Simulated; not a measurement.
# C₂H₇ClSi: one molecule under many settings

Aim: run C₂H₇ClSi under a spread of inputs, and see what each costs and gives.

Program: an electronic-structure code, Gaussian basis. Level of theory: the settings change from run to run. These are calculated values, not measurements.

### Step 1. The relaxed structure

The geometry comes from an earlier relaxation with PBE0-D4 in a triple-zeta def2 set; it is a stationary point, not always the lowest conformer.

11 atoms, charge 0, spin multiplicity 1.

Atoms are counted from 1 here; the program's logs count them from 0.

Bond lengths: C1–C2 1.514 Å, C1–H5 1.092 Å, C1–H6 1.092 Å, C1–H7 1.094 Å, C2–Si3 1.890 Å, C2–Cl4 1.802 Å, C2–H8 1.092 Å, Si3–H9 1.484 Å, Si3–H10 1.490 Å, Si3–H11 1.483 Å. Angles: C2–C1–H5 111.1°, C2–C1–H6 111.2°, C2–C1–H7 109.7°, H5–C1–H6 108.2°, H5–C1–H7 108.3°, H6–C1–H7 108.2°, C1–C2–Si3 114.3°, C1–C2–Cl4 110.2°, C1–C2–H8 110.4°, Si3–C2–Cl4 106.7°, Si3–C2–H8 109.8°, Cl4–C2–H8 105.0°, C2–Si3–H9 108.8°, C2–Si3–H10 108.9°, C2–Si3–H11 110.0°, H9–Si3–H10 109.3°, H9–Si3–H11 110.4°, H10–Si3–H11 109.4°.

Geometry (Å):

```xyz
11
C2H7ClSi
C    -0.7172    1.2229   -0.0737
C    -0.2322   -0.1071   -0.6096
Si    0.9933   -0.9996    0.5193
Cl   -1.6232   -1.2268   -0.8506
H    -1.4475    1.6761   -0.7475
H    -1.1843    1.1071    0.9064
H     0.1279    1.9100    0.0290
H     0.2051    0.0193   -1.6024
H     0.3434   -1.2462    1.8308
H     2.1876   -0.1315    0.7172
H     1.4125   -2.2812   -0.0983
```

### Step 2. wB97M-V/aug-cc-pVTZ

This run has multiplicity 3, coordinates scaled by 1.25, density fitting with cc-pVTZ-jkfit, relativity set to scalar.

Input file in.yaml:

```yaml
crystal:
  periodic: [false, false, false]
  atoms:
    - {symbol: C, position_ang: [-0.896510, 1.528580, -0.092135]}
    - {symbol: C, position_ang: [-0.290225, -0.133904, -0.761951]}
    - {symbol: Si, position_ang: [1.241651, -1.249437, 0.649081]}
    - {symbol: Cl, position_ang: [-2.028981, -1.533494, -1.063195]}
    - {symbol: H, position_ang: [-1.809365, 2.095104, -0.934330]}
    - {symbol: H, position_ang: [-1.480435, 1.383871, 1.133016]}
    - {symbol: H, position_ang: [0.159890, 2.387499, 0.036224]}
    - {symbol: H, position_ang: [0.256358, 0.024183, -2.003033]}
    - {symbol: H, position_ang: [0.429208, -1.557704, 2.288509]}
    - {symbol: H, position_ang: [2.734548, -0.164350, 0.896561]}
    - {symbol: H, position_ang: [1.765611, -2.851474, -0.122872]}
basis:
  gaussian: {orbitals: aug-cc-pVTZ, fitting: {mean_field: cc-pVTZ-jkfit}}
magnetization: {spin_polarized: true, initial_magnetization: 2}
hamiltonian: {xc: {name: wB97M-V}, pseudopotentials: {relativity: scalar}}
```

Command:

```sh
> dft run in.yaml --threads 4 --pin off --events-out ev --progress --plain --max-ram 10444MiB
```

The log of the run, cut to the lines that bear on the results:

```text
Functional definition: wB97M-V
  name "wB97M-V"
  cite "Mardirossian & Head-Gordon, J. Chem. Phys. 144, 214110 (2016) doi:10.1063/1.4952647"
  cite "Becke, J. Chem. Phys. 107, 8554 (1997) doi:10.1063/1.475007"
  cite "Vydrov & Van Voorhis, J. Chem. Phys. 133, 244103 (2010) doi:10.1063/1.3521275"
  # Of w^i u^j: cxij and so on, Table III.
[...]
  gx(w, u) = 1 - cx + cx01*u + cx10*w
  gss(w, u) = css00 + css04*u^4 + css10*w + css20*w^2 + css43*w^4*u^3
  gos(w, u) = cos00 + cos10*w + (cos20 + cos21*u)*w^2 + (cos60 + cos61*u)*w^6
[...]
      + integral(e_c_pw_mod_opposite_spin*gos(b97_w_opposite, b97_u_opposite)) + vv10(b, c)
610 factors; integrals over basis functions are off by at most 7.7e-1 eV
610 factors; integrals over basis functions are off by at most 3.4e-3 eV
[...]
mean field -22624.31228253 eV, -831.4281410734 hartree, gradient 1.1e-5 eV, S^2 2.009177; 6 other end points of the search recorded, 0 dependent functions left out
reference -22624.31239811 eV, -831.4281453209 hartree; 26, 24 occupied and 327, 329 virtual orbitals, 610 factors
Total energy: -22624.31239811 eV, -831.4281453209 hartree
Relativity: scalar
```

Run time: 2 min. Hardware: 4 threads of Arm Neoverse V1, shared host; peak memory 1.8 GiB.

⟨S²⟩ 2.009.

### Step 3. PBE0/STO-3G

Options: density fitting with def2-universal-jkfit, relativity set to scalar, the search for lower states set to light.

Input file in.yaml:

```yaml
crystal:
  periodic: [false, false, false]
  atoms:
    - {symbol: C, position_ang: [-0.717208, 1.222864, -0.073708]}
    - {symbol: C, position_ang: [-0.232180, -0.107123, -0.609561]}
    - {symbol: Si, position_ang: [0.993321, -0.999550, 0.519265]}
    - {symbol: Cl, position_ang: [-1.623185, -1.226795, -0.850556]}
    - {symbol: H, position_ang: [-1.447492, 1.676083, -0.747464]}
    - {symbol: H, position_ang: [-1.184348, 1.107097, 0.906413]}
    - {symbol: H, position_ang: [0.127912, 1.909999, 0.028979]}
    - {symbol: H, position_ang: [0.205086, 0.019346, -1.602426]}
    - {symbol: H, position_ang: [0.343367, -1.246163, 1.830807]}
    - {symbol: H, position_ang: [2.187638, -0.131480, 0.717249]}
    - {symbol: H, position_ang: [1.412489, -2.281179, -0.098298]}
basis:
  gaussian: {orbitals: STO-3G, fitting: {mean_field: def2-universal-jkfit}}
hamiltonian: {xc: {name: PBE0}, pseudopotentials: {relativity: scalar}}
scf: {lower_state_search: light}
output: {forces: true}
```

Same command.

The log of the run, cut to the lines that bear on the results:

```text
Functional definition: PBE0
  name "PBE0"
  cite "Adamo & Barone, J. Chem. Phys. 110, 6158 (1999) doi:10.1063/1.478522"
  cite "Perdew, Burke & Ernzerhof, Phys. Rev. Lett. 77, 3865 (1996) doi:10.1103/PhysRevLett.77.3865"
  parent pbe
[...]
532 factors; integrals over basis functions are off by at most 9.1e-3 eV
[...]
mean field -22368.83442952 eV, -822.0395031442 hartree, gradient 1.4e-5 eV, S^2 0.000000; 0 other end points of the search recorded, 0 dependent functions left out
[...]
reference -22368.83444657 eV, -822.0395037708 hartree; 25, 25 occupied and 10, 10 virtual orbitals, 532 factors
Total energy: -22368.83444657 eV, -822.0395037708 hartree
Relativity: scalar
Atom 0 at    -0.717208     1.222864    -0.073708 Å, force    -0.225286     0.678162     0.229823 eV/Å
Atom 1 at    -0.232180    -0.107123    -0.609561 Å, force     1.268268    -0.386200     0.264158 eV/Å
Atom 2 at     0.993321    -0.999550     0.519265 Å, force     0.895558    -0.325005     0.790694 eV/Å
Atom 3 at    -1.623185    -1.226795    -0.850556 Å, force    -1.233115    -0.801718    -0.280583 eV/Å
Atom 4 at    -1.447492     1.676083    -0.747464 Å, force    -0.164217     0.124335    -0.153304 eV/Å
Atom 5 at    -1.184348     1.107097     0.906413 Å, force    -0.103866    -0.019983     0.214531 eV/Å
Atom 6 at     0.127912     1.909999     0.028979 Å, force     0.164843     0.139705     0.011385 eV/Å
Atom 7 at     0.205086     0.019346    -1.602426 Å, force     0.141276     0.170298    -0.384856 eV/Å
Atom 8 at     0.343367    -1.246163     1.830807 Å, force     0.450595     0.165469    -0.922019 eV/Å
Atom 9 at     2.187638    -0.131480     0.717249 Å, force    -0.877650    -0.626865    -0.158199 eV/Å
Atom 10 at     1.412489    -2.281179    -0.098298 Å, force    -0.316405     0.881802     0.388370 eV/Å
Dipole moment:     0.392818     0.288014     0.100432 e Å
```

It took 0.5 s on 4 threads of Arm Neoverse V1, shared host.

Largest force 1.497 eV/Å, dipole 2.39 D.

### Step 4. LC-wPBE/def2-mTZVP

This run has multiplicity 3, restricted open-shell orbitals, atoms shaken by 0.03 Å.

Input file in.yaml:

```yaml
crystal:
  periodic: [false, false, false]
  atoms:
    - {symbol: C, position_ang: [-0.729503, 1.263922, -0.078246]}
    - {symbol: C, position_ang: [-0.247326, -0.083729, -0.638578]}
    - {symbol: Si, position_ang: [1.011853, -1.033451, 0.520599]}
    - {symbol: Cl, position_ang: [-1.676041, -1.256430, -0.867794]}
    - {symbol: H, position_ang: [-1.463921, 1.682145, -0.715676]}
    - {symbol: H, position_ang: [-1.133485, 1.065532, 0.918932]}
    - {symbol: H, position_ang: [0.103285, 1.928800, 0.006492]}
    - {symbol: H, position_ang: [0.224816, 0.062303, -1.598933]}
    - {symbol: H, position_ang: [0.351408, -1.215746, 1.821699]}
    - {symbol: H, position_ang: [2.155180, -0.146949, 0.736075]}
    - {symbol: H, position_ang: [1.442080, -2.292575, -0.114140]}
basis:
  gaussian: {orbitals: def2-mTZVP}
magnetization: {spin_polarized: false, initial_magnetization: 2}
hamiltonian: {xc: {name: LC-wPBE}}
output: {forces: true}
```

Same command.

The log of the run, cut to the lines that bear on the results:

```text
Functional definition: LC-wPBE
  name "LC-wPBE"
  cite "Vydrov & Scuseria, J. Chem. Phys. 125, 234109 (2006) doi:10.1063/1.2409292"
  cite "Heyd & Scuseria, J. Chem. Phys. 120, 7274 (2004) doi:10.1063/1.1668634"
  cite "Ernzerhof & Perdew, J. Chem. Phys. 109, 3313 (1998) doi:10.1063/1.476928"
  cite "Perdew, Burke & Ernzerhof, Phys. Rev. Lett. 77, 3865 (1996) doi:10.1103/PhysRevLett.77.3865"
  parent pbe
[...]
1119 factors; their error is unknown
384 factors; integrals over basis functions are off by at most 1.2e-5 eV
[...]
mean field -22575.81261574 eV, -829.6458111932 hartree, gradient 2.3e-5 eV, S^2 2.000000; 4 other end points of the search recorded, 0 dependent functions left out
[...]
reference -22575.81261575 eV, -829.6458111935 hartree; 26, 24 occupied and 77, 79 virtual orbitals, 1119 factors
Total energy: -22575.81261575 eV, -829.6458111935 hartree
[...]
Atom 1 at    -0.247326    -0.083729    -0.638578 Å, force     4.303203     4.368823     1.084188 eV/Å
Atom 2 at     1.011853    -1.033451     0.520599 Å, force    -0.698881     0.747508    -0.709430 eV/Å
Atom 3 at    -1.676041    -1.256430    -0.867794 Å, force    -4.757690    -4.030862    -0.689160 eV/Å
Atom 4 at    -1.463921     1.682145    -0.715676 Å, force    -0.900729     0.460894    -0.623220 eV/Å
Atom 5 at    -1.133485     1.065532     0.918932 Å, force    -0.232946     0.437934    -0.051850 eV/Å
Atom 6 at     0.103285     1.928800     0.006492 Å, force     0.379434     0.776929     0.167122 eV/Å
Atom 7 at     0.224816     0.062303    -1.598933 Å, force     0.531528    -0.417075    -0.404457 eV/Å
Atom 8 at     0.351408    -1.215746     1.821699 Å, force    -0.129416    -0.200194     0.126406 eV/Å
Atom 9 at     2.155180    -0.146949     0.736075 Å, force     0.431709     0.129637     0.087980 eV/Å
Atom 10 at     1.442080    -2.292575    -0.114140 Å, force    -0.042610    -0.078680     0.017322 eV/Å
Dipole moment:     0.228043     0.160384     0.027403 e Å
```

It took 6 s on 4 threads of Arm Neoverse V1, shared host; peak memory 0.31 GiB.

Largest force 6.274 eV/Å, dipole 1.35 D.

### Step 5. wB97X/aug-cc-pVDZ

Options: unrestricted orbitals.

Input file in.yaml:

```yaml
crystal:
  periodic: [false, false, false]
  atoms:
    - {symbol: C, position_ang: [-0.717208, 1.222864, -0.073708]}
    - {symbol: C, position_ang: [-0.232180, -0.107123, -0.609561]}
    - {symbol: Si, position_ang: [0.993321, -0.999550, 0.519265]}
    - {symbol: Cl, position_ang: [-1.623185, -1.226795, -0.850556]}
    - {symbol: H, position_ang: [-1.447492, 1.676083, -0.747464]}
    - {symbol: H, position_ang: [-1.184348, 1.107097, 0.906413]}
    - {symbol: H, position_ang: [0.127912, 1.909999, 0.028979]}
    - {symbol: H, position_ang: [0.205086, 0.019346, -1.602426]}
    - {symbol: H, position_ang: [0.343367, -1.246163, 1.830807]}
    - {symbol: H, position_ang: [2.187638, -0.131480, 0.717249]}
    - {symbol: H, position_ang: [1.412489, -2.281179, -0.098298]}
basis:
  gaussian: {orbitals: aug-cc-pVDZ}
magnetization: {spin_polarized: true, initial_magnetization: 0}
hamiltonian: {xc: {name: wB97X}}
```

The command is unchanged.

The log of the run, cut to the lines that bear on the results:

```text
Functional definition: wB97X
  name "wB97X"
  cite "Chai & Head-Gordon, J. Chem. Phys. 128, 084106 (2008) doi:10.1063/1.2834918"
  cite "Becke, J. Chem. Phys. 107, 8554 (1997) doi:10.1063/1.475007"
[...]
  # The coefficients of nought are those of the uniform gas.
[...]
      + exact_x_lr(omega)
[...]
      + integral(e_c_pw_opposite_spin*poly(b97_u_opposite, 1, cos1, cos2, cos3, cos4))
1588 factors; their error is unknown
686 factors; integrals over basis functions are off by at most 8.3e-6 eV
[...]
mean field -22588.06171139 eV, -830.0959571555 hartree, gradient 7.3e-5 eV, S^2 0.000000; 0 other end points of the search recorded, 0 dependent functions left out
reference -22588.06164515 eV, -830.0959547212 hartree; 25, 25 occupied and 138, 138 virtual orbitals, 1588 factors
Total energy: -22588.06164515 eV, -830.0959547212 hartree
```

Wall time 11 s (4 threads of Arm Neoverse V1, shared host); peak memory 0.86 GiB.

⟨S²⟩ 0.000.

### Step 6. B97/def2-SVP

Options: unrestricted orbitals, atoms shaken by 0.08 Å, high accuracy.

Input file in.yaml:

```yaml
crystal:
  periodic: [false, false, false]
  atoms:
    - {symbol: C, position_ang: [-0.731730, 1.203330, 0.018756]}
    - {symbol: C, position_ang: [-0.170638, -0.072058, -0.513215]}
    - {symbol: Si, position_ang: [1.012420, -1.071691, 0.725635]}
    - {symbol: Cl, position_ang: [-1.662791, -1.293627, -0.710625]}
    - {symbol: H, position_ang: [-1.377440, 1.591706, -0.846441]}
    - {symbol: H, position_ang: [-1.087324, 1.124844, 1.020329]}
    - {symbol: H, position_ang: [0.155932, 1.915195, -0.015193]}
    - {symbol: H, position_ang: [0.151427, 0.076013, -1.658621]}
    - {symbol: H, position_ang: [0.361412, -1.109427, 1.895386]}
    - {symbol: H, position_ang: [2.157707, -0.096560, 0.641990]}
    - {symbol: H, position_ang: [1.380274, -2.371823, -0.069640]}
basis:
  gaussian: {orbitals: def2-SVP}
magnetization: {spin_polarized: true, initial_magnetization: 0}
hamiltonian: {xc: {name: B97}}
accuracy: high
output: {forces: true}
```

Same command.

The log of the run, cut to the lines that bear on the results:

```text
Functional definition: B97
  name "B97"
  cite "Becke, J. Chem. Phys. 107, 8554 (1997) doi:10.1063/1.475007"
[...]
      + integral(e_c_pw_opposite_spin*poly(b97_u_opposite, cos0, cos1, cos2))
2325 factors; integrals over basis functions are off by at most 3.9e-9 eV
[...]
mean field -22575.97610576 eV, -829.6518193405 hartree, gradient 4.3e-8 eV, S^2 0.000000; 0 other end points of the search recorded, 0 dependent functions left out
[...]
reference -22575.97610788 eV, -829.6518194185 hartree; 25, 25 occupied and 74, 74 virtual orbitals, 2325 factors
Total energy: -22575.97610788 eV, -829.6518194185 hartree
Atom 0 at    -0.731730     1.203330     0.018756 Å, force     1.572131     1.619828    -3.090039 eV/Å
Atom 1 at    -0.170638    -0.072058    -0.513215 Å, force    -0.103987    -1.900552    -1.645356 eV/Å
Atom 2 at     1.012420    -1.071691     0.725635 Å, force     1.581340     0.658099    -5.965674 eV/Å
Atom 3 at    -1.662791    -1.293627    -0.710625 Å, force     0.555816     0.399442     0.042199 eV/Å
Atom 4 at    -1.377440     1.591706    -0.846441 Å, force    -0.097712    -0.119601     1.787722 eV/Å
Atom 5 at    -1.087324     1.124844     1.020329 Å, force    -0.999955     0.165039     0.901511 eV/Å
Atom 6 at     0.155932     1.915195    -0.015193 Å, force    -0.710217    -0.336068     0.402090 eV/Å
Atom 7 at     0.151427     0.076013    -1.658621 Å, force    -0.210846    -0.500381     2.534136 eV/Å
Atom 8 at     0.361412    -1.109427     1.895386 Å, force    -1.584030    -0.408052     3.359851 eV/Å
Atom 9 at     2.157707    -0.096560     0.641990 Å, force     0.234703    -0.395098     0.595871 eV/Å
Atom 10 at     1.380274    -2.371823    -0.069640 Å, force    -0.237244     0.817344     1.077690 eV/Å
Dipole moment:     0.326509     0.259054     0.179498 e Å
```

Run time: 21 s. Hardware: 4 threads of Arm Neoverse V1, shared host; peak memory 1 GiB.

Largest force 6.207 eV/Å, dipole 2.18 D, ⟨S²⟩ 0.000.

### Step 7. B97/x2c-TZVPPall

Options: charge +1, multiplicity 2, restricted open-shell orbitals, coordinates scaled by 1.12, density fitting with cc-pVTZ-jkfit, a grid of angular degree 23, finite nuclei.

Input file in.yaml:

```yaml
crystal:
  periodic: [false, false, false]
  atoms:
    - {symbol: C, position_ang: [-0.803273, 1.369607, -0.082553]}
    - {symbol: C, position_ang: [-0.260042, -0.119978, -0.682708]}
    - {symbol: Si, position_ang: [1.112519, -1.119496, 0.581576]}
    - {symbol: Cl, position_ang: [-1.817967, -1.374010, -0.952623]}
    - {symbol: H, position_ang: [-1.621191, 1.877213, -0.837160]}
    - {symbol: H, position_ang: [-1.326470, 1.239949, 1.015183]}
    - {symbol: H, position_ang: [0.143262, 2.139199, 0.032457]}
    - {symbol: H, position_ang: [0.229697, 0.021668, -1.794718]}
    - {symbol: H, position_ang: [0.384571, -1.395703, 2.050504]}
    - {symbol: H, position_ang: [2.450155, -0.147258, 0.803319]}
    - {symbol: H, position_ang: [1.581988, -2.554921, -0.110093]}
basis:
  gaussian: {orbitals: x2c-TZVPPall, fitting: {mean_field: cc-pVTZ-jkfit}, final_grid: {core_spheres: 8, valence_spheres: 7, degree: 23}, nuclear_model: gaussian}
total_charge: 1
magnetization: {spin_polarized: false, initial_magnetization: 1}
hamiltonian: {xc: {name: B97}}
output: {forces: true}
```

Launched as before.

The log of the run, cut to the lines that bear on the results:

```text
Functional definition: B97
  name "B97"
  cite "Becke, J. Chem. Phys. 107, 8554 (1997) doi:10.1063/1.475007"
[...]
      + integral(e_c_pw_opposite_spin*poly(b97_u_opposite, cos0, cos1, cos2))
610 factors; integrals over basis functions are off by at most 1.4e0 eV
[...]
mean field -22630.05943843 eV, -831.6393451572 hartree, gradient 6.5e-6 eV, S^2 0.750000; 8 other end points of the search recorded, 0 dependent functions left out
[...]
reference -22630.05946369 eV, -831.6393460852 hartree; 25, 24 occupied and 219, 220 virtual orbitals, 610 factors
Total energy: -22630.05946369 eV, -831.6393460852 hartree
Relativity: scalar
Atom 0 at    -0.803273     1.369607    -0.082553 Å, force     0.002232     0.164134     0.908313 eV/Å
Atom 1 at    -0.260042    -0.119978    -0.682708 Å, force    -2.015577     1.989327    -2.050805 eV/Å
Atom 2 at     1.112519    -1.119496     0.581576 Å, force     1.281231    -1.503775     1.600291 eV/Å
Atom 3 at    -1.817967    -1.374010    -0.952623 Å, force     2.744310     1.877913     0.563853 eV/Å
Atom 4 at    -1.621191     1.877213    -0.837160 Å, force     2.026324    -1.521396     1.637494 eV/Å
Atom 5 at    -1.326470     1.239949     1.015183 Å, force     1.307870     0.282869    -2.818585 eV/Å
Atom 6 at     0.143262     2.139199     0.032457 Å, force    -2.226873    -2.161486    -0.395100 eV/Å
Atom 7 at     0.229697     0.021668    -1.794718 Å, force    -1.017902    -0.829745     2.659676 eV/Å
Atom 8 at     0.384571    -1.395703     2.050504 Å, force     0.781567     0.526891    -2.207964 eV/Å
Atom 9 at     2.450155    -0.147258     0.803319 Å, force    -2.014052    -0.934013    -0.619575 eV/Å
Atom 10 at     1.581988    -2.554921    -0.110093 Å, force    -0.869130     2.109282     0.722401 eV/Å
Dipole moment:     0.299370     0.373301    -0.007047 e Å
```

It took 17 s on 4 threads of Arm Neoverse V1, shared host; peak memory 0.61 GiB.

Largest force 3.497 eV/Å.

### Step 8. B97M-V/def2-TZVPD

Set apart from the defaults: atoms shaken by 0.08 Å.

Input file in.yaml:

```yaml
crystal:
  periodic: [false, false, false]
  atoms:
    - {symbol: C, position_ang: [-0.699907, 1.093382, -0.050212]}
    - {symbol: C, position_ang: [-0.191684, -0.197190, -0.654293]}
    - {symbol: Si, position_ang: [1.022924, -0.999950, 0.540213]}
    - {symbol: Cl, position_ang: [-1.854753, -1.350258, -0.848243]}
    - {symbol: H, position_ang: [-1.589709, 1.590908, -0.896688]}
    - {symbol: H, position_ang: [-1.189738, 1.011034, 1.045790]}
    - {symbol: H, position_ang: [0.133496, 1.833147, 0.001304]}
    - {symbol: H, position_ang: [0.191380, 0.015885, -1.550097]}
    - {symbol: H, position_ang: [0.372855, -1.197122, 1.894782]}
    - {symbol: H, position_ang: [2.278101, -0.173654, 0.752752]}
    - {symbol: H, position_ang: [1.417701, -2.168352, -0.208891]}
basis:
  gaussian: {orbitals: def2-TZVPD}
hamiltonian: {xc: {name: B97M-V}}
```

Launched as before.

The log of the run, cut to the lines that bear on the results:

```text
Functional definition: B97M-V
  name "B97M-V"
  cite "Mardirossian & Head-Gordon, J. Chem. Phys. 142, 074111 (2015) doi:10.1063/1.4907719"
  cite "Becke, J. Chem. Phys. 107, 8554 (1997) doi:10.1063/1.475007"
  cite "Vydrov & Van Voorhis, J. Chem. Phys. 133, 244103 (2010) doi:10.1063/1.3521275"
  # Of w^i u^j: cxij and so on, Table III.
[...]
  gx(w, u) = cx00 + cx01*u + cx02*u^2 + (cx10 + cx11*u)*w
  gss(w, u) = css00 + css02*u^2 + css10*w + (css32*w^3 + css42*w^4)*u^2
  gos(w, u) = cos00 + cos01*u + cos03*u^3 + cos10*w + cos32*w^3*u^2
[...]
      + integral(e_c_pw_mod_opposite_spin*gos(b97_w_opposite, b97_u_opposite)) + vv10(b, c)
1260 factors; their error is unknown
[...]
mean field -22583.10538680 eV, -829.9138155861 hartree, gradient 2.3e-5 eV, S^2 0.000000; 0 other end points of the search recorded, 0 dependent functions left out
reference -22583.10547793 eV, -829.9138189353 hartree; 25, 25 occupied and 201, 201 virtual orbitals, 1260 factors
Total energy: -22583.10547793 eV, -829.9138189353 hartree
```

Run time: 12 s. Hardware: 4 threads of Arm Neoverse V1, shared host; peak memory 0.38 GiB.

(Part 1 of 2 ends here.)
